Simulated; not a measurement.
# The chromium atom (septet): density functionals in def2-TZVPP, part 2 of 2

Gaussian basis; def2-TZVPP, all electrons in the functionals, frozen cores in the correlation of double hybrids and RPA. The steps go on from the part before.

## 11. r2SCAN0 (unrestricted)

File in.yaml:

```yaml
crystal:
  periodic: [false, false, false]
  atoms:
    - {symbol: Cr, position_ang: [0.000000, 0.000000, 0.000000]}
basis:
  gaussian: {orbitals: def2-TZVPP}
magnetization: {spin_polarized: true, initial_magnetization: 6}
hamiltonian: {xc: {name: r2SCAN0}}
```

On the command line:

```sh
dft run in.yaml --threads 1 --pin off --events-out ev --progress --plain --max-ram 2393MiB
```

Standard output (excerpt; [...] marks lines left out):

```text
Functional definition: r2SCAN0
  name "r2SCAN0"
  cite "Bursch, Neugebauer, Ehlert & Grimme, J. Chem. Phys. 156, 134105 (2022) doi:10.1063/5.0086040"
  cite "Furness, Kaplan, Ning, Perdew & Sun, J. Phys. Chem. Lett. 11, 8208 (2020) doi:10.1021/acs.jpclett.0c02405"
  cite "Furness, Kaplan, Ning, Perdew & Sun, J. Phys. Chem. Lett. 11, 9248 (2020) doi:10.1021/acs.jpclett.0c03077"
  parent r2scan
[...]
511 factors; their error is unknown
[...]
mean field -28419.33924727 eV, -1044.3914540171 hartree, gradient 3.6e-5 eV, S^2 12.000047; 0 other end points of the search recorded, 0 dependent functions left out
reference -28419.33926015 eV, -1044.3914544904 hartree; 15, 9 occupied and 49, 55 virtual orbitals, 511 factors
Total energy: -28419.33926015 eV, -1044.3914544904 hartree
```

Run time: 1.3 s. Hardware: 1 thread of Intel Xeon 6975P-C, shared host.

From the report: ⟨S²⟩ of the determinant 12.000 (pure septet: 12.00).

## 12. BHLYP (unrestricted)

Changes to in.yaml since step 11:

```diff
@@ -7,2 +7,2 @@
 magnetization: {spin_polarized: true, initial_magnetization: 6}
-hamiltonian: {xc: {name: r2SCAN0}}
+hamiltonian: {xc: {name: BHLYP}}
```

The command is unchanged.

Standard output:

```text
Functional definition: BHLYP
  name "BHLYP"
  cite "Becke, J. Chem. Phys. 98, 1372 (1993) doi:10.1063/1.464304"
  cite "Becke, Phys. Rev. A 38, 3098 (1988) doi:10.1103/PhysRevA.38.3098"
  cite "Lee, Yang & Parr, Phys. Rev. B 37, 785 (1988) doi:10.1103/PhysRevB.37.785"
  parameter a = 0.5
  exchange = (1 - a)*b88_x + a*exact_x
  correlation = lyp_c
552 factors; their error is unknown
mean field evaluation 1: about -28415.1526 eV, gradient 4.0e1 eV
mean field evaluation 2: about -28408.7280 eV, gradient 6.3e1 eV
mean field evaluation 4: about -28419.2001 eV, gradient 2.7e-1 eV
mean field evaluation 8: about -28419.5659 eV, gradient 3.2e-3 eV
mean field -28419.56588127 eV, -1044.3997826630 hartree, gradient 4.4e-5 eV, S^2 12.000264; 0 other end points of the search recorded, 0 dependent functions left out
reference -28419.56599708 eV, -1044.3997869190 hartree; 15, 9 occupied and 49, 55 virtual orbitals, 552 factors
Total energy: -28419.56599708 eV, -1044.3997869190 hartree
```

It took 0.66 s on 1 thread of Intel Xeon 6975P-C, shared host.

From the report: ⟨S²⟩ of the determinant 12.000 (pure septet: 12.00).

## 13. CAM-B3LYP (unrestricted)

Changes to in.yaml since step 12:

```diff
@@ -7,2 +7,2 @@
 magnetization: {spin_polarized: true, initial_magnetization: 6}
-hamiltonian: {xc: {name: BHLYP}}
+hamiltonian: {xc: {name: CAM-B3LYP}}
```

Launched as before.

Standard output (excerpt; [...] marks lines left out):

```text
Functional definition: CAM-B3LYP
  name "CAM-B3LYP"
  cite "Yanai, Tew & Handy, Chem. Phys. Lett. 393, 51 (2004) doi:10.1016/j.cplett.2004.06.011"
  cite "Iikura, Tsuneda, Yanai & Hirao, J. Chem. Phys. 115, 3540 (2001) doi:10.1063/1.1383587"
  cite "Becke, Phys. Rev. A 38, 3098 (1988) doi:10.1103/PhysRevA.38.3098"
  cite "Lee, Yang & Parr, Phys. Rev. B 37, 785 (1988) doi:10.1103/PhysRevB.37.785"
  cite "Vosko, Wilk & Nusair, Can. J. Phys. 58, 1200 (1980) doi:10.1139/p80-159"
[...]
  # Exact exchange under (alpha + beta erf(omega r))/r, Becke's under what is left of 1/r.
[...]
495 factors; their error is unknown
73 factors; integrals over basis functions are off by at most 4.5e-4 eV
[...]
mean field -28421.50058276 eV, -1044.4708816315 hartree, gradient 2.2e-5 eV, S^2 12.000176; 0 other end points of the search recorded, 0 dependent functions left out
reference -28421.50066412 eV, -1044.4708846212 hartree; 15, 9 occupied and 49, 55 virtual orbitals, 495 factors
Total energy: -28421.50066412 eV, -1044.4708846212 hartree
```

It took 0.72 s on 1 thread of Intel Xeon 6975P-C, shared host.

From the report: ⟨S²⟩ of the determinant 12.000 (pure septet: 12.00).

## 14. wB97X-V (unrestricted)

Changes to in.yaml since step 13:

```diff
@@ -7,2 +7,2 @@
 magnetization: {spin_polarized: true, initial_magnetization: 6}
-hamiltonian: {xc: {name: CAM-B3LYP}}
+hamiltonian: {xc: {name: wB97X-V}}
```

Same command.

Standard output (excerpt; [...] marks lines left out):

```text
Functional definition: wB97X-V
  name "wB97X-V"
  cite "Mardirossian & Head-Gordon, Phys. Chem. Chem. Phys. 16, 9904 (2014) doi:10.1039/C3CP54374A"
  cite "Becke, J. Chem. Phys. 107, 8554 (1997) doi:10.1063/1.475007"
  cite "Vydrov & Van Voorhis, J. Chem. Phys. 133, 244103 (2010) doi:10.1063/1.3521275"
[...]
      + integral(e_c_pw_opposite_spin*poly(b97_u_opposite, cos0, cos1)) + vv10(b, c)
482 factors; their error is unknown
73 factors; integrals over basis functions are off by at most 2.1e-4 eV
[...]
mean field -28416.17364364 eV, -1044.2751202294 hartree, gradient 4.2e-5 eV, S^2 12.000118; 0 other end points of the search recorded, 0 dependent functions left out
reference -28416.17364579 eV, -1044.2751203084 hartree; 15, 9 occupied and 49, 55 virtual orbitals, 482 factors
Total energy: -28416.17364579 eV, -1044.2751203084 hartree
```

It took 1.9 s on 1 thread of Intel Xeon 6975P-C, shared host.

From the report: ⟨S²⟩ of the determinant 12.000 (pure septet: 12.00).

## 15. wB97M-V (unrestricted)

Changes to in.yaml since step 14:

```diff
@@ -7,2 +7,3 @@
 magnetization: {spin_polarized: true, initial_magnetization: 6}
-hamiltonian: {xc: {name: wB97X-V}}
+hamiltonian: {xc: {name: wB97M-V}}
+output: {orbitals: {seedname: orbitals}}
```

The command is unchanged.

Standard output (excerpt; [...] marks lines left out):

```text
Functional definition: wB97M-V
  name "wB97M-V"
  cite "Mardirossian & Head-Gordon, J. Chem. Phys. 144, 214110 (2016) doi:10.1063/1.4952647"
  cite "Becke, J. Chem. Phys. 107, 8554 (1997) doi:10.1063/1.475007"
  cite "Vydrov & Van Voorhis, J. Chem. Phys. 133, 244103 (2010) doi:10.1063/1.3521275"
  # Of w^i u^j: cxij and so on, Table III.
[...]
  gx(w, u) = 1 - cx + cx01*u + cx10*w
  gss(w, u) = css00 + css04*u^4 + css10*w + css20*w^2 + css43*w^4*u^3
  gos(w, u) = cos00 + cos10*w + (cos20 + cos21*u)*w^2 + (cos60 + cos61*u)*w^6
[...]
      + integral(e_c_pw_mod_opposite_spin*gos(b97_w_opposite, b97_u_opposite)) + vv10(b, c)
460 factors; their error is unknown
73 factors; integrals over basis functions are off by at most 2.1e-4 eV
[...]
mean field -28418.38467787 eV, -1044.3563742388 hartree, gradient 1.0e-5 eV, S^2 12.000121; 0 other end points of the search recorded, 0 dependent functions left out
reference -28418.38470781 eV, -1044.3563753392 hartree; 15, 9 occupied and 49, 55 virtual orbitals, 460 factors
Total energy: -28418.38470781 eV, -1044.3563753392 hartree
```

It took 2.7 s on 1 thread of Intel Xeon 6975P-C, shared host.

From the report: ⟨S²⟩ of the determinant 12.000 (pure septet: 12.00).

## 16. HSE06 (unrestricted)

Changes to in.yaml since step 15:

```diff
@@ -7,3 +7,2 @@
 magnetization: {spin_polarized: true, initial_magnetization: 6}
-hamiltonian: {xc: {name: wB97M-V}}
-output: {orbitals: {seedname: orbitals}}
+hamiltonian: {xc: {name: HSE06}}
```

The command is unchanged.

Standard output (excerpt; [...] marks lines left out):

```text
Functional definition: HSE06
  name "HSE06"
  cite "Heyd, Scuseria & Ernzerhof, J. Chem. Phys. 118, 8207 (2003) doi:10.1063/1.1564060"
  cite "Krukau, Vydrov, Izmaylov & Scuseria, J. Chem. Phys. 125, 224106 (2006) doi:10.1063/1.2404663"
  cite "Heyd & Scuseria, J. Chem. Phys. 120, 7274 (2004) doi:10.1063/1.1668634"
  cite "Ernzerhof & Perdew, J. Chem. Phys. 109, 3313 (1998) doi:10.1063/1.476928"
  cite "Perdew, Burke & Ernzerhof, Phys. Rev. Lett. 77, 3865 (1996) doi:10.1103/PhysRevLett.77.3865"
  parent pbe
[...]
  # The whole range is PBE's own exchange, as in plane waves. The composition of these papers is wPBEh.
[...]
511 factors; their error is unknown
35 factors; integrals over basis functions are off by at most 3.9e-5 eV
[...]
mean field -28414.63963094 eV, -1044.2187463025 hartree, gradient 1.5e-5 eV, S^2 12.000039; 0 other end points of the search recorded, 0 dependent functions left out
reference -28414.63966385 eV, -1044.2187475121 hartree; 15, 9 occupied and 49, 55 virtual orbitals, 511 factors
Total energy: -28414.63966385 eV, -1044.2187475121 hartree
```

It took 0.69 s on 1 thread of Intel Xeon 6975P-C, shared host.

From the report: ⟨S²⟩ of the determinant 12.000 (pure septet: 12.00).

## 17. B2PLYP (unrestricted)

Changes to in.yaml since step 16:

```diff
@@ -7,2 +7,3 @@
 magnetization: {spin_polarized: true, initial_magnetization: 6}
-hamiltonian: {xc: {name: HSE06}}
+hamiltonian: {xc: {name: B2PLYP}}
+correlation: {electrons: outside_noble_gas}
```

The command is unchanged.

Standard output (excerpt; [...] marks lines left out):

```text
Functional definition: B2PLYP
  name "B2PLYP"
  cite "Grimme, J. Chem. Phys. 124, 034108 (2006) doi:10.1063/1.2148954"
  cite "Becke, Phys. Rev. A 38, 3098 (1988) doi:10.1103/PhysRevA.38.3098"
  cite "Lee, Yang & Parr, Phys. Rev. B 37, 785 (1988) doi:10.1103/PhysRevB.37.785"
[...]
451 factors; integrals over basis functions are off by at most 1.5e-4 eV
[...]
mean field -28412.04521681 eV, -1044.1234033417 hartree, gradient 2.9e-6 eV, S^2 12.000151; 0 other end points of the search recorded, 0 dependent functions left out
9 core orbitals not correlated: weight in the atoms' cores, before any rotation towards them, 1.000 or more for the frozen orbitals, at most 0.000 for the correlated occupied ones
reference -28412.04532669 eV, -1044.1234073800 hartree; 6, 0 occupied and 49, 55 virtual orbitals, 451 factors
second order -3.06834485 eV of doubles, -0.00000000 eV of singles
Total energy: -28412.87377980 eV, -1044.1538524702 hartree
```

Run time: 2.3 s. Hardware: 1 thread of Intel Xeon 6975P-C, shared host.

From the report: ⟨S²⟩ of the determinant 12.000 (pure septet: 12.00).

## 18. PBE-QIDH (unrestricted)

Changes to in.yaml since step 17:

```diff
@@ -7,3 +7,3 @@
 magnetization: {spin_polarized: true, initial_magnetization: 6}
-hamiltonian: {xc: {name: B2PLYP}}
+hamiltonian: {xc: {name: PBE-QIDH}}
 correlation: {electrons: outside_noble_gas}
```

The command is unchanged.

Standard output (excerpt; [...] marks lines left out):

```text
Functional definition: PBE-QIDH
  name "PBE-QIDH"
  cite "Brémond, Sancho-García, Pérez-Jiménez & Adamo, J. Chem. Phys. 141, 031101 (2014) doi:10.1063/1.4890314"
  cite "Perdew, Burke & Ernzerhof, Phys. Rev. Lett. 77, 3865 (1996) doi:10.1103/PhysRevLett.77.3865"
[...]
451 factors; integrals over basis functions are off by at most 1.5e-4 eV
[...]
mean field -28407.37466659 eV, -1043.9517637870 hartree, gradient 8.2e-7 eV, S^2 12.000033; 0 other end points of the search recorded, 0 dependent functions left out
9 core orbitals not correlated: weight in the atoms' cores, before any rotation towards them, 1.000 or more for the frozen orbitals, at most 0.000 for the correlated occupied ones
reference -28407.37467670 eV, -1043.9517641586 hartree; 6, 0 occupied and 49, 55 virtual orbitals, 451 factors
second order -2.80196104 eV of doubles, -0.00000000 eV of singles
Total energy: -28408.30866371 eV, -1043.9860875483 hartree
```

It took 1.1 s on 1 thread of Intel Xeon 6975P-C, shared host.

From the report: ⟨S²⟩ of the determinant 12.000 (pure septet: 12.00).

## 19. RPA-PBE

File in.yaml:

```yaml
crystal:
  periodic: [false, false, false]
  atoms:
    - {symbol: Cr, position_ang: [0.000000, 0.000000, 0.000000]}
basis:
  gaussian: {orbitals: def2-TZVPP}
magnetization: {spin_polarized: true, initial_magnetization: 6}
hamiltonian: {xc: {name: PBE}}
correlation: {method: rpa, electrons: outside_noble_gas}
```

Launched as before.

Standard output (excerpt; [...] marks lines left out):

```text
Functional definition: PBE
  name "PBE"
  cite "Perdew, Burke & Ernzerhof, Phys. Rev. Lett. 77, 3865 (1996) doi:10.1103/PhysRevLett.77.3865"
  parent pbe
[...]
451 factors; integrals over basis functions are off by at most 1.5e-4 eV
[...]
mean field -28414.09043537 eV, -1044.1985637377 hartree, gradient 3.0e-6 eV, S^2 12.000070; 0 other end points of the search recorded, 0 dependent functions left out
9 core orbitals not correlated: weight in the atoms' cores, before any rotation towards them, 1.000 or more for the frozen orbitals, at most 0.000 for the correlated occupied ones
reference -28390.08384110 eV, -1043.3163376703 hartree; 6, 0 occupied and 49, 55 virtual orbitals, 451 factors
Total energy: -28395.48925980 eV, -1043.5149831438 hartree
```

Wall time 1.1 s (1 thread of Intel Xeon 6975P-C, shared host).

From the report: ⟨S²⟩ of the determinant 12.000 (pure septet: 12.00).

## 20. Side by side

```
functional  energy (eV)    ⟨S²⟩    time
     SPW92  -28358.8216  12.000  0.27 s
       PBE  -28414.0905  12.000   0.6 s
      BLYP  -28421.3182  12.000  0.66 s
    revPBE  -28417.7936  12.000  0.45 s
    r2SCAN  -28419.9439  12.000   1.1 s
    B97M-V  -28413.9562  12.000   1.6 s
      PBE0  -28414.8313  12.000  0.57 s
     B3LYP  -28420.9327  12.000  0.72 s
   r2SCANh  -28419.6947  12.000   1.3 s
   r2SCAN0  -28419.3393  12.000   1.3 s
     BHLYP  -28419.5660  12.000  0.66 s
 CAM-B3LYP  -28421.5007  12.000  0.72 s
   wB97X-V  -28416.1736  12.000   1.9 s
   wB97M-V  -28418.3847  12.000   2.7 s
     HSE06  -28414.6397  12.000  0.69 s
    B2PLYP  -28412.8738  12.000   2.3 s
  PBE-QIDH  -28408.3087  12.000   1.1 s
   RPA-PBE  -28395.4893  12.000   1.1 s
```

Orbital levels of the runs that wrote orbitals: PBE HOMO -3.83, LUMO -1.29 eV; PBE0 HOMO -4.86, LUMO -0.60 eV; wB97M-V HOMO -6.52, LUMO 1.19 eV.

## 21. Results

This closing draws on all 2 parts.

```
                quantity                        value
spread of total energies                      62.7 eV
       quickest, slowest  SPW92 0.27 s, wB97M-V 2.7 s
```

**Reading.** Total energies of different functionals can't be ranked; only differences within one functional count. These atomic energies are the zero for atomisation energies at the same level.
